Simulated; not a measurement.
# CH₅BTe: inputs that go wrong

Aim: try 4 inputs for CH₅BTe as typed, read how each ends, and find what has to change.

Method: the settings change from run to run; program: unnamed code, Gaussian basis.

**1. The relaxed structure**

The geometry comes from an earlier relaxation with PBE0-D4 in a triple-zeta def2 set; it is a stationary point, not always the lowest conformer. Te takes a core potential in def2 sets; no spin-orbit term is included.

SMILES `B[Te]C`, 8 atoms, charge 0, spin multiplicity 1.

Atoms are counted from 1 here; the program's logs count them from 0.

Bond lengths: B1–Te2 2.085 Å, B1–H4 1.193 Å, B1–H5 1.192 Å, Te2–C3 2.142 Å, C3–H6 1.088 Å, C3–H7 1.088 Å, C3–H8 1.088 Å. Angles: Te2–B1–H4 119.7°, Te2–B1–H5 117.3°, H4–B1–H5 123.0°, B1–Te2–C3 99.2°, Te2–C3–H6 109.0°, Te2–C3–H7 107.8°, Te2–C3–H8 109.0°, H6–C3–H7 110.4°, H6–C3–H8 110.1°, H7–C3–H8 110.4°.

**2. Attempt 1**

Contents of in.yaml:

```yaml
crystal:
  periodic: [false, false, false]
  atoms:
    - {symbol: B, position_ang: [-0.664148, 1.246400, -0.981326]}
    - {symbol: Te, position_ang: [-0.642735, 0.675629, 0.937485]}
    - {symbol: C, position_ang: [0.542752, -0.996792, 0.771245]}
    - {symbol: H, position_ang: [-0.090935, 0.634699, -1.761317]}
    - {symbol: H, position_ang: [-1.261468, 2.186434, -1.242627]}
    - {symbol: H, position_ang: [1.395360, -0.869192, 1.360687]}
    - {symbol: H, position_ang: [0.806474, -1.102156, -0.233604]}
    - {symbol: H, position_ang: [0.003214, -1.829933, 1.095986]}
basis:
  gaussian: {orbitals: def2-TZVPD, fitting: {mean_field: cc-pVTZ-jkfit}, final_grid: {core_spheres: 20, valence_spheres: 16, degree: 47}}
hamiltonian: {xc: {name: HF}}
correlation: {method: rpa}
accuracy: high
scf: {lower_state_search: full}
```

Run with:

```console
> dft run in.yaml --threads 2 --pin off --events-out ev --progress --plain --max-ram 4352MiB
```

Standard output:

```text
Functional definition: HF
  name "HF"
  cite "Fock, Z. Phys. 61, 126 (1930) doi:10.1007/BF01340294"
  parent pbe
  exchange = exact_x
  correlation = 0
Error: <dir> the basis set cc-pVTZ-JKFIT has no functions for Te
```

Run time: 0.05 s. Hardware: 2 threads of Intel Xeon 6975P-C, shared host.

What is wrong: Refused before any calculation. The fitting set named has no entry for an element of this molecule. Cure: leave the fitting key out, or name a set that covers all elements and suits the basis. Its coordinates are also moved off the relaxed structure.

**3. Attempt 2**

Contents of in.yaml:

```yaml
crystal:
  periodic: [false, false, false]
  atoms:
    - {symbol: B, position_ang: [-1.307352, 2.453496, -1.931706]}
    - {symbol: Te, position_ang: [-1.265202, 1.329953, 1.845407]}
    - {symbol: C, position_ang: [1.068389, -1.962151, 1.518168]}
    - {symbol: H, position_ang: [-0.179003, 1.249383, -3.467091]}
    - {symbol: H, position_ang: [-2.483157, 4.303919, -2.446069]}
    - {symbol: H, position_ang: [2.746718, -1.710974, 2.678465]}
    - {symbol: H, position_ang: [1.587516, -2.169557, -0.459841]}
    - {symbol: H, position_ang: [0.006326, -3.602161, 2.157411]}
basis:
  gaussian: {orbitals: x2c-TZVPPall, final_grid: {core_spheres: 8, valence_spheres: 7, degree: 23}}
hamiltonian: {xc: {name: PBE0}}
correlation: {method: rpa}
scf: {lower_state_search: off}
```

Same command.

Standard output, cut to the lines that bear on the results:

```text
Functional definition: PBE0
  name "PBE0"
  cite "Adamo & Barone, J. Chem. Phys. 110, 6158 (1999) doi:10.1063/1.478522"
  cite "Perdew, Burke & Ernzerhof, Phys. Rev. Lett. 77, 3865 (1996) doi:10.1103/PhysRevLett.77.3865"
  parent pbe
[...]
1333 factors; integrals over basis functions are off by at most 8.2e-4 eV
[...]
mean field -186630.11881777 eV, -6858.5303641149 hartree, gradient 1.6e-6 eV, S^2 0.000000; 0 other end points of the search recorded, 0 dependent functions left out
20 core orbitals not correlated: weight in the atoms' cores, before any rotation towards them, 1.000 or more for the frozen orbitals, at most 0.000 for the correlated occupied ones
reference -186545.62416084 eV, -6855.4252427454 hartree; 14, 14 occupied and 158, 158 virtual orbitals, 1333 factors
Total energy: -186578.88058731 eV, -6856.6473938763 hartree
Relativity: scalar
Checks for a lower state left out: stability, starts, cluster_reference, orbital_swaps, neighbouring_geometries, increment
```

Run time: 4.6 s. Hardware: 2 threads of Intel Xeon 6975P-C, shared host; peak memory 0.4 GiB.

**Diagnosis.** The run converged, but a converged run isn't a right one. The coordinates are in bohr but typed as ångström. The shortest distance is 2.06 Å (C3–H7), against 1.09 Å in the relaxed molecule. Its energy is no property of the relaxed molecule. To mend it, take the coordinates from the file in ångström.

**4. Attempt 3**

Contents of in.yaml:

```yaml
crystal:
  periodic: [false, false, false]
  atoms:
    - {symbol: B, position_ang: [-0.691821, 1.298333, -1.022215]}
    - {symbol: Te, position_ang: [-0.669516, 0.703780, 0.976547]}
    - {symbol: C, position_ang: [0.565367, -1.038325, 0.803380]}
    - {symbol: H, position_ang: [-0.094724, 0.661145, -1.834705]}
    - {symbol: H, position_ang: [-1.314029, 2.277535, -1.294404]}
    - {symbol: H, position_ang: [1.453500, -0.905408, 1.417382]}
    - {symbol: H, position_ang: [0.840077, -1.148080, -0.243337]}
    - {symbol: H, position_ang: [0.003347, -1.906181, 1.141652]}
basis:
  gaussian: {orbitals: def2-SVP, nuclear_model: gaussian}
total_charge: 1
magnetization: {spin_polarized: true, initial_magnetization: 1}
hamiltonian: {xc: {name: rPW86-PBE}, dispersion: d3bj}
scf: {lower_state_search: light}
charge: 1
output: {forces: true}
```

The command is unchanged.

Standard output:

```text
Error: YAML parse error: error: line 18 column 1: unknown field `charge`, expected one of crystal, accuracy, basis, kpoints, hamiltonian, magnetization, projection, total_charge, correlation, batch, efield, external_charges, scf, relax, neb, saddle, md, ramp, phonons, dielectric, real_time, elastic, magnetic_configurations, gw, evaluate, workflow, output, checkpoint, execution
  --> <input>:18:1
   |
16 | hamiltonian: {xc: {name: rPW86-PBE}, dispersion: d3bj}
17 | scf: {lower_state_search: light}
18 | charge: 1
   | ^ unknown field `charge`, expected one of crystal, accuracy, basis, kpoints, hamiltonian, magnetization, projection, total_charge, correlation, batch, efield, external_charges, scf, relax, neb, saddle, md, ramp, phonons, dielectric, real_time, elastic, magnetic_configurations, gw, evaluate, workflow, output, checkpoint, execution
19 | output: {forces: true}
   |
```

Run time: 0.05 s. Hardware: 2 threads of Intel Xeon 6975P-C, shared host.

What is wrong: Refused before any calculation. The input holds a key that doesn't belong there. It also asks for charge 1 and multiplicity 2, another species or state than the molecule above. 

**5. Attempt 4**

Contents of in.yaml:

```yaml
crystal:
  periodic: [false, false, false]
  atoms:
    - {symbol: B, position_ang: [-0.793863, 1.490870, -1.133042]}
    - {symbol: Te, position_ang: [-0.595902, 0.534367, 0.937230]}
    - {symbol: C, position_ang: [0.575759, -1.124394, 0.829674]}
    - {symbol: H, position_ang: [-0.075074, 0.681094, -1.733430]}
    - {symbol: H, position_ang: [-1.254904, 2.172269, -1.357649]}
    - {symbol: H, position_ang: [1.452954, -0.908650, 1.362535]}
    - {symbol: H, position_ang: [0.807097, -1.117038, -0.221911]}
    - {symbol: H, position_ang: [0.022393, -1.877723, 1.187764]}
basis:
  gaussian: {orbitals: STO-3G}
hamiltonian: {xc: {name: CAM-B3LYP}, dispersion: d3bjatm}
relax: {f_tol: 0.0001, max_steps: 3}
```

The command is unchanged.

Standard output:

```text
Functional definition: CAM-B3LYP
  name "CAM-B3LYP"
  cite "Yanai, Tew & Handy, Chem. Phys. Lett. 393, 51 (2004) doi:10.1016/j.cplett.2004.06.011"
  cite "Iikura, Tsuneda, Yanai & Hirao, J. Chem. Phys. 115, 3540 (2001) doi:10.1063/1.1383587"
  cite "Becke, Phys. Rev. A 38, 3098 (1988) doi:10.1103/PhysRevA.38.3098"
  cite "Lee, Yang & Parr, Phys. Rev. B 37, 785 (1988) doi:10.1103/PhysRevB.37.785"
  cite "Vosko, Wilk & Nusair, Can. J. Phys. 58, 1200 (1980) doi:10.1139/p80-159"
  parameter alpha = 0.19
  parameter beta = 0.46
  parameter omega = 0.33/bohr
  parameter ac = 0.81
  # Exact exchange under (alpha + beta erf(omega r))/r, Becke's under what is left of 1/r.
  exchange = (1 - alpha - beta)*b88_x + beta*b88_x_sr(omega) + alpha*exact_x + beta*exact_x_lr(omega)
  correlation = (1 - ac)*vwn5_c + ac*lyp_c
525 factors; integrals over basis functions are off by at most 1.1e-5 eV
169 factors; integrals over basis functions are off by at most 1.2e-6 eV
mean field evaluation 1: about -179986.7932 eV, gradient 1.4e1 eV
mean field evaluation 2: about -179987.0741 eV, gradient 1.2e1 eV
mean field evaluation 4: about -179987.7464 eV, gradient 7.1e-1 eV
mean field evaluation 8: about -179987.7091 eV, gradient 6.3e-3 eV
mean field -179987.70913687 eV, -6614.4263107291 hartree, gradient 9.7e-6 eV, S^2 0.000000; 0 other end points of the search recorded, 0 dependent functions left out
the calculation of the forces begins
reference -179987.70922289 eV, -6614.4263138903 hartree; 34, 34 occupied and 8, 8 virtual orbitals, 525 factors
relax step   1: F+E_penalty+E_count = -179987.84182998 eV  Δ(F+E_penalty+E_count) = +0.000e0 eV  max|allowed force component| = 2.278e1 eV/Å  Δτ_max = 0.0000 Å  (22 SCF iters, accepted)
these checks for a lower state are left out or cut short: starts, cluster_reference, orbital_swaps, neighbouring_geometries, increment
526 factors; integrals over basis functions are off by at most 1.5e-5 eV
169 factors; integrals over basis functions are off by at most 1.2e-6 eV
mean field evaluation 16: about -179991.8932 eV, gradient 2.2e-1 eV
mean field -179991.89350143 eV, -6614.5800832901 hartree, gradient 1.6e-5 eV, S^2 0.000000; 0 other end points of the search recorded, 0 dependent functions left out
the calculation of the forces begins
reference -179991.89358849 eV, -6614.5800864898 hartree; 34, 34 occupied and 8, 8 virtual orbitals, 526 factors
relax step   2: F+E_penalty+E_count = -179992.02680827 eV  Δ(F+E_penalty+E_count) = -4.185e0 eV  max|allowed force component| = 2.836e0 eV/Å  Δτ_max = 0.1940 Å  (24 SCF iters, accepted)
these checks for a lower state are left out or cut short: starts, cluster_reference, orbital_swaps, neighbouring_geometries, increment
526 factors; integrals over basis functions are off by at most 1.9e-5 eV
169 factors; integrals over basis functions are off by at most 1.2e-6 eV
mean field -179992.04518474 eV, -6614.5856575490 hartree, gradient 2.4e-5 eV, S^2 0.000000; 0 other end points of the search recorded, 0 dependent functions left out
the calculation of the forces begins
reference -179992.04527196 eV, -6614.5856607544 hartree; 34, 34 occupied and 8, 8 virtual orbitals, 526 factors
relax step   3: F+E_penalty+E_count = -179992.17938442 eV  Δ(F+E_penalty+E_count) = -1.526e-1 eV  max|allowed force component| = 4.177e-1 eV/Å  Δτ_max = 0.0890 Å  (24 SCF iters, accepted)
Error: geometry relaxation did not converge after 3 steps: max|allowed force component| = 4.18e-1 eV/Å (threshold 1.0e-4). Raise `relax.max_steps` over both its present limit and 3, loosen `relax.f_tol`, or start from a geometry closer to equilibrium. Where this run's directory can be resumed (`checkpoint.write`), a resume goes on for up to `relax.max_steps` more
```

Wall time 2.7 s (2 threads of Intel Xeon 6975P-C, shared host).

**Diagnosis.** It stopped unconverged. The relaxation is allowed too few steps for its threshold. The start was also shaken off the relaxed geometry, so there is far to go. Cure: raise relax.max_steps.

**6. How the tries ended**

| attempt | level | ended | cause | time |
| --- | --- | --- | --- | --- |
| 1 | RPA/def2-TZVPD | refused | the fitting set named has no entry for an element of this molecule | 0.05 s |
| 2 | RPA/x2c-TZVPPall | converged | the coordinates are in bohr but typed as ångström | 4.6 s |
| 3 | rPW86-PBE/def2-SVP | refused | the input holds a key that doesn't belong there | 0.05 s |
| 4 | CAM-B3LYP/STO-3G | not converged | the relaxation is allowed too few steps for its threshold | 2.7 s |

**Reading.** 2 refused, 1 converged, 1 not converged. A refusal costs next to no computing time. The dangerous case is the input that converges on a wrong geometry, charge, spin, basis or grid: often only a look at the input shows it.
